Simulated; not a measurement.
**CH₃FGaO radical: single points with varied inputs**

Aim: run CH₃FGaO radical under a spread of inputs, and see what each costs and gives.

Computed with an electronic-structure code, Gaussian basis. Level: the settings change from run to run.

**1. The molecule**

The structure was relaxed beforehand with PBE0-D4 in a triple-zeta def2 set.

7 atoms, charge 0, spin multiplicity 2.

Atoms are counted from 1 here; the program's logs count them from 0.

Bond lengths: C1–O2 1.416 Å, C1–H5 1.095 Å, C1–H6 1.095 Å, C1–H7 1.094 Å, O2–Ga3 1.790 Å, Ga3–F4 1.770 Å. Angles: O2–C1–H5 109.2°, O2–C1–H6 113.3°, O2–C1–H7 109.2°, H5–C1–H6 108.2°, H5–C1–H7 108.5°, H6–C1–H7 108.2°, C1–O2–Ga3 120.8°, O2–Ga3–F4 116.1°.

As a file:

```xyz
7

C     0.6491   -0.1448   -0.5404
O     0.3133   -0.7441    0.6975
Ga   -1.1326   -0.2134    1.6090
F    -2.0913    1.0776    0.8683
H     0.6669   -0.9127   -1.3201
H    -0.0523    0.6387   -0.8471
H     1.6470    0.2988   -0.4673
```

**2. SVWN5/aug-pcseg-2**

Set apart from the defaults: charge +1, multiplicity 1, unrestricted orbitals.

Input file in.yaml:

```yaml
crystal:
  periodic: [false, false, false]
  atoms:
    - {symbol: C, position_ang: [0.649075, -0.144758, -0.540379]}
    - {symbol: O, position_ang: [0.313251, -0.744075, 0.697503]}
    - {symbol: Ga, position_ang: [-1.132634, -0.213443, 1.609040]}
    - {symbol: F, position_ang: [-2.091288, 1.077589, 0.868296]}
    - {symbol: H, position_ang: [0.666918, -0.912742, -1.320051]}
    - {symbol: H, position_ang: [-0.052314, 0.638650, -0.847054]}
    - {symbol: H, position_ang: [1.647002, 0.298780, -0.467346]}
basis:
  gaussian: {orbitals: aug-pcseg-2}
total_charge: 1
magnetization: {spin_polarized: true, initial_magnetization: 0}
hamiltonian: {xc: {name: SVWN5}}
output: {forces: true}
```

The run is started by

```console
> dft run in.yaml --threads 2 --pin off --events-out ev --progress --plain --max-ram 32768MiB --backend cpu
```

The program printed:

```text
Functional definition: SVWN5
  name "SVWN5"
  cite "Dirac, Proc. Camb. Phil. Soc. 26, 376 (1930) doi:10.1017/S0305004100016108"
  cite "Slater, Phys. Rev. 81, 385 (1951) doi:10.1103/PhysRev.81.385"
  cite "Vosko, Wilk & Nusair, Can. J. Phys. 58, 1200 (1980) doi:10.1139/p80-159"
  exchange = slater_x
  correlation = vwn5_c
1223 factors; their error is unknown
mean field evaluation 1: about -58067.1275 eV, gradient 9.4e1 eV
mean field evaluation 2: about -57799.8282 eV, gradient 2.3e2 eV
mean field evaluation 4: about -58056.0517 eV, gradient 9.2e1 eV
mean field evaluation 8: about -58098.9698 eV, gradient 5.7e0 eV
mean field evaluation 16: about -58099.1483 eV, gradient 4.5e-3 eV
mean field evaluation 32: about -58085.4158 eV, gradient 3.1e1 eV
mean field evaluation 64: about -58098.9609 eV, gradient 3.1e0 eV
mean field -58099.14831001 eV, -2135.1043193758 hartree, gradient 2.4e-6 eV, S^2 0.000000; 7 other end points of the search recorded, 0 dependent functions left out
the calculation of the forces begins
reference -58099.14836734 eV, -2135.1043214826 hartree; 28, 28 occupied and 238, 238 virtual orbitals, 1223 factors
Total energy: -58099.14836734 eV, -2135.1043214826 hartree
Atom 0 at     0.649075    -0.144758    -0.540379 Å, force    -0.301782    -0.029560     0.409257 eV/Å
Atom 1 at     0.313251    -0.744075     0.697503 Å, force     0.242767    -0.684939     0.689770 eV/Å
Atom 2 at    -1.132634    -0.213443     1.609040 Å, force    -0.051096     1.645739    -2.293841 eV/Å
Atom 3 at    -2.091288     1.077589     0.868296 Å, force     0.415387    -1.185428     1.216524 eV/Å
Atom 4 at     0.666918    -0.912742    -1.320051 Å, force    -0.376383    -0.416419    -0.120820 eV/Å
Atom 5 at    -0.052314     0.638650    -0.847054 Å, force    -0.158810     0.338783    -0.303910 eV/Å
Atom 6 at     1.647002     0.298780    -0.467346 Å, force     0.229917     0.331824     0.403020 eV/Å
Dipole moment:     0.186155    -0.304597     0.222319 e Å
```

It took 45 s on 2 threads, shared host; peak memory 0.66 GiB.

Largest force 2.824 eV/Å, ⟨S²⟩ 0.000.

**3. RPA/aug-cc-pVTZ**

Options: a grid of angular degree 11, the search for lower states set to light.

Changes to in.yaml since step 2:

```diff
@@ -11,6 +11,6 @@
 basis:
-  gaussian: {orbitals: aug-pcseg-2}
-total_charge: 1
-magnetization: {spin_polarized: true, initial_magnetization: 0}
-hamiltonian: {xc: {name: SVWN5}}
-output: {forces: true}
+  gaussian: {orbitals: aug-cc-pVTZ, final_grid: {core_spheres: 5, valence_spheres: 4, degree: 11}}
+magnetization: {spin_polarized: true, initial_magnetization: 1}
+hamiltonian: {xc: {name: HF}}
+correlation: {method: rpa}
+scf: {lower_state_search: light}
```

The command is unchanged.

The program printed:

```text
Functional definition: HF
  name "HF"
  cite "Fock, Z. Phys. 61, 126 (1930) doi:10.1007/BF01340294"
  parent pbe
  exchange = exact_x
  correlation = 0
1594 factors; integrals over basis functions are off by at most 8.2e-4 eV
mean field evaluation 1: about -58154.5459 eV, gradient 3.4e1 eV
mean field evaluation 2: about -58154.5494 eV, gradient 3.4e1 eV
mean field evaluation 4: about -58159.3920 eV, gradient 3.0e0 eV
mean field evaluation 8: about -58159.5344 eV, gradient 3.1e-1 eV
mean field -58159.53657056 eV, -2137.3235470182 hartree, gradient 2.6e-6 eV, S^2 0.754271; 0 other end points of the search recorded, 0 dependent functions left out
12 core orbitals not correlated: weight in the atoms' cores, before any rotation towards them, 1.000 or more for the frozen orbitals, at most 0.000 for the correlated occupied ones
reference -58159.53657056 eV, -2137.3235470182 hartree; 17, 16 occupied and 237, 238 virtual orbitals, 1594 factors
Total energy: -58185.54748678 eV, -2138.2794305584 hartree
```

Wall time 33 s (2 threads, shared host); peak memory 1 GiB.

⟨S²⟩ 0.754.

**4. rPW86-PBE/x2c-TZVPPall**

This run has density fitting with def2-universal-jkfit, D3(BJ) dispersion.

Changes to in.yaml since step 3:

```diff
@@ -11,6 +11,5 @@
 basis:
-  gaussian: {orbitals: aug-cc-pVTZ, final_grid: {core_spheres: 5, valence_spheres: 4, degree: 11}}
+  gaussian: {orbitals: x2c-TZVPPall, fitting: {mean_field: def2-universal-jkfit}}
 magnetization: {spin_polarized: true, initial_magnetization: 1}
-hamiltonian: {xc: {name: HF}}
-correlation: {method: rpa}
-scf: {lower_state_search: light}
+hamiltonian: {xc: {name: rPW86-PBE}, dispersion: d3bj}
+output: {forces: true}
```

Same command.

The program printed:

```text
Functional definition: rPW86-PBE
  name "rPW86-PBE"
  cite "Murray, Lee & Langreth, J. Chem. Theory Comput. 5, 2754 (2009) doi:10.1021/ct900365q"
  cite "Perdew, Burke & Ernzerhof, Phys. Rev. Lett. 77, 3865 (1996) doi:10.1103/PhysRevLett.77.3865"
  parent pbe
  exchange = rpw86_x
  correlation = pbe_c
549 factors; integrals over basis functions are off by at most 1.7e0 eV
mean field evaluation 1: about -58773.1682 eV, gradient 6.4e1 eV
mean field evaluation 2: about -58630.3416 eV, gradient 1.7e2 eV
mean field evaluation 4: about -58785.2457 eV, gradient 2.6e1 eV
mean field evaluation 8: about -58787.2753 eV, gradient 2.2e-1 eV
mean field evaluation 16: about -58787.2796 eV, gradient 5.6e-5 eV
mean field -58787.27957437 eV, -2160.3926769087 hartree, gradient 1.7e-5 eV, S^2 0.751679; 1 other end points of the search recorded, 0 dependent functions left out
the calculation of the forces begins
reference -58787.27967283 eV, -2160.3926805270 hartree; 29, 28 occupied and 154, 155 virtual orbitals, 549 factors
Total energy: -58787.38452434 eV, -2160.3965337490 hartree
Relativity: scalar
Atom 0 at     0.649075    -0.144758    -0.540379 Å, force     0.117919     0.311679    -0.575336 eV/Å
Atom 1 at     0.313251    -0.744075     0.697503 Å, force     0.699871    -0.703176     0.191665 eV/Å
Atom 2 at    -1.132634    -0.213443     1.609040 Å, force    -0.313072    -0.370168     0.890583 eV/Å
Atom 3 at    -2.091288     1.077589     0.868296 Å, force    -0.538460     0.706516    -0.388494 eV/Å
Atom 4 at     0.666918    -0.912742    -1.320051 Å, force    -0.021207    -0.085160    -0.082341 eV/Å
Atom 5 at    -0.052314     0.638650    -0.847054 Å, force    -0.046142     0.076039    -0.057066 eV/Å
Atom 6 at     1.647002     0.298780    -0.467346 Å, force     0.101090     0.064271     0.020988 eV/Å
Dipole moment:     0.143391    -0.149992     0.050727 e Å
```

Run time: 17 s. Hardware: 2 threads, shared host.

Largest force 1.014 eV/Å, dipole 1.03 D, ⟨S²⟩ 0.752.

**5. RPA/def2-TZVP**

Changes to in.yaml since step 4:

```diff
@@ -11,5 +11,5 @@
 basis:
-  gaussian: {orbitals: x2c-TZVPPall, fitting: {mean_field: def2-universal-jkfit}}
+  gaussian: {orbitals: def2-TZVP}
 magnetization: {spin_polarized: true, initial_magnetization: 1}
-hamiltonian: {xc: {name: rPW86-PBE}, dispersion: d3bj}
-output: {forces: true}
+hamiltonian: {xc: {name: PBE0}}
+correlation: {method: rpa}
```

Launched as before.

The program printed:

```text
Functional definition: PBE0
  name "PBE0"
  cite "Adamo & Barone, J. Chem. Phys. 110, 6158 (1999) doi:10.1063/1.478522"
  cite "Perdew, Burke & Ernzerhof, Phys. Rev. Lett. 77, 3865 (1996) doi:10.1103/PhysRevLett.77.3865"
  parent pbe
  parameter a = 0.25
  parameter kappa = 0.804
  parameter beta = 0.06672455060314922
  exchange = (1 - a)*pbe_x(kappa = kappa, mu = beta*pi^2/3) + a*exact_x
  correlation = pbe_c(beta = beta)
1084 factors; integrals over basis functions are off by at most 1.3e-3 eV
mean field evaluation 1: about -58209.1094 eV, gradient 4.9e1 eV
mean field evaluation 2: about -58209.1539 eV, gradient 4.9e1 eV
mean field evaluation 4: about -58215.9208 eV, gradient 2.3e1 eV
mean field evaluation 8: about -58217.8697 eV, gradient 9.6e-1 eV
mean field evaluation 16: about -58217.8805 eV, gradient 4.5e-4 eV
mean field evaluation 32: about -58181.6579 eV, gradient 4.4e1 eV
mean field -58217.88047106 eV, -2139.4676458148 hartree, gradient 7.0e-6 eV, S^2 0.752755; 2 other end points of the search recorded, 0 dependent functions left out
12 core orbitals not correlated: weight in the atoms' cores, before any rotation towards them, 1.000 or more for the frozen orbitals, at most 0.000 for the correlated occupied ones
reference -58157.63615085 eV, -2137.2537078821 hartree; 17, 16 occupied and 130, 131 virtual orbitals, 1084 factors
Total energy: -58190.50810144 eV, -2138.4617297850 hartree
```

It took 24 s on 2 threads, shared host; peak memory 0.64 GiB.

⟨S²⟩ 0.753.

**6. B2GP-PLYP/def2-TZVP**

Options: multiplicity 4, a grid of angular degree 11, relativity set to scalar.

Changes to in.yaml since step 5:

```diff
@@ -11,5 +11,5 @@
 basis:
-  gaussian: {orbitals: def2-TZVP}
-magnetization: {spin_polarized: true, initial_magnetization: 1}
-hamiltonian: {xc: {name: PBE0}}
-correlation: {method: rpa}
+  gaussian: {orbitals: def2-TZVP, final_grid: {core_spheres: 5, valence_spheres: 4, degree: 11}}
+magnetization: {spin_polarized: true, initial_magnetization: 3}
+hamiltonian: {xc: {name: B2GP-PLYP}, pseudopotentials: {relativity: scalar}}
+output: {forces: true}
```

The command is unchanged.

The program printed:

```text
Functional definition: B2GP-PLYP
  name "B2GP-PLYP"
  cite "Karton, Tarnopolsky, Lamère, Schatz & Martin, J. Phys. Chem. A 112, 12868 (2008) doi:10.1021/jp801805p"
  cite "Becke, Phys. Rev. A 38, 3098 (1988) doi:10.1103/PhysRevA.38.3098"
  cite "Lee, Yang & Parr, Phys. Rev. B 37, 785 (1988) doi:10.1103/PhysRevB.37.785"
  parameter a = 0.65
  parameter c = 0.36
  exchange = (1 - a)*b88_x + a*exact_x
  correlation = (1 - c)*lyp_c + c*(mp2_os + mp2_ss)
1083 factors; integrals over basis functions are off by at most 1.3e-3 eV
mean field evaluation 1: about -58603.8100 eV, gradient 3.4e1 eV
mean field evaluation 2: about -58603.8163 eV, gradient 3.4e1 eV
mean field evaluation 4: about -58611.3320 eV, gradient 7.5e0 eV
mean field evaluation 8: about -58612.0161 eV, gradient 5.1e-1 eV
mean field evaluation 16: about -58612.0250 eV, gradient 5.5e-3 eV
mean field evaluation 32: about -58612.0250 eV, gradient 8.2e-6 eV
mean field -58612.02500306 eV, -2153.9521902051 hartree, gradient 8.2e-6 eV, S^2 3.759637; 3 other end points of the search recorded, 0 dependent functions left out
12 core orbitals not correlated: weight in the atoms' cores, before any rotation towards them, 1.000 or more for the frozen orbitals, at most 0.000 for the correlated occupied ones
reference -58612.02510712 eV, -2153.9521940291 hartree; 18, 15 occupied and 129, 132 virtual orbitals, 1083 factors
second order -25.17367860 eV of doubles, -0.00000000 eV of singles
the calculation of the forces begins
Total energy: -58621.08763142 eV, -2154.2852356543 hartree
Relativity: scalar
Atom 0 at     0.649075    -0.144758    -0.540379 Å, force    -0.659214     0.532424    -0.002912 eV/Å
Atom 1 at     0.313251    -0.744075     0.697503 Å, force     4.075463    -0.760126    -3.619699 eV/Å
Atom 2 at    -1.132634    -0.213443     1.609040 Å, force    -3.732233     0.794973     3.179743 eV/Å
Atom 3 at    -2.091288     1.077589     0.868296 Å, force     0.029387     0.324750    -0.500265 eV/Å
Atom 4 at     0.666918    -0.912742    -1.320051 Å, force     0.191773    -0.289894     0.318890 eV/Å
Atom 5 at    -0.052314     0.638650    -0.847054 Å, force    -0.030943    -0.230186     0.362730 eV/Å
Atom 6 at     1.647002     0.298780    -0.467346 Å, force     0.125766    -0.371941     0.261514 eV/Å
Dipole moment:     1.031111    -0.293716    -0.768053 e Å
```

Wall time 50 s (2 threads, shared host); peak memory 0.84 GiB.

Largest force 5.504 eV/Å, dipole 6.33 D, ⟨S²⟩ 3.760.

(Continued in part 2 of 2.)
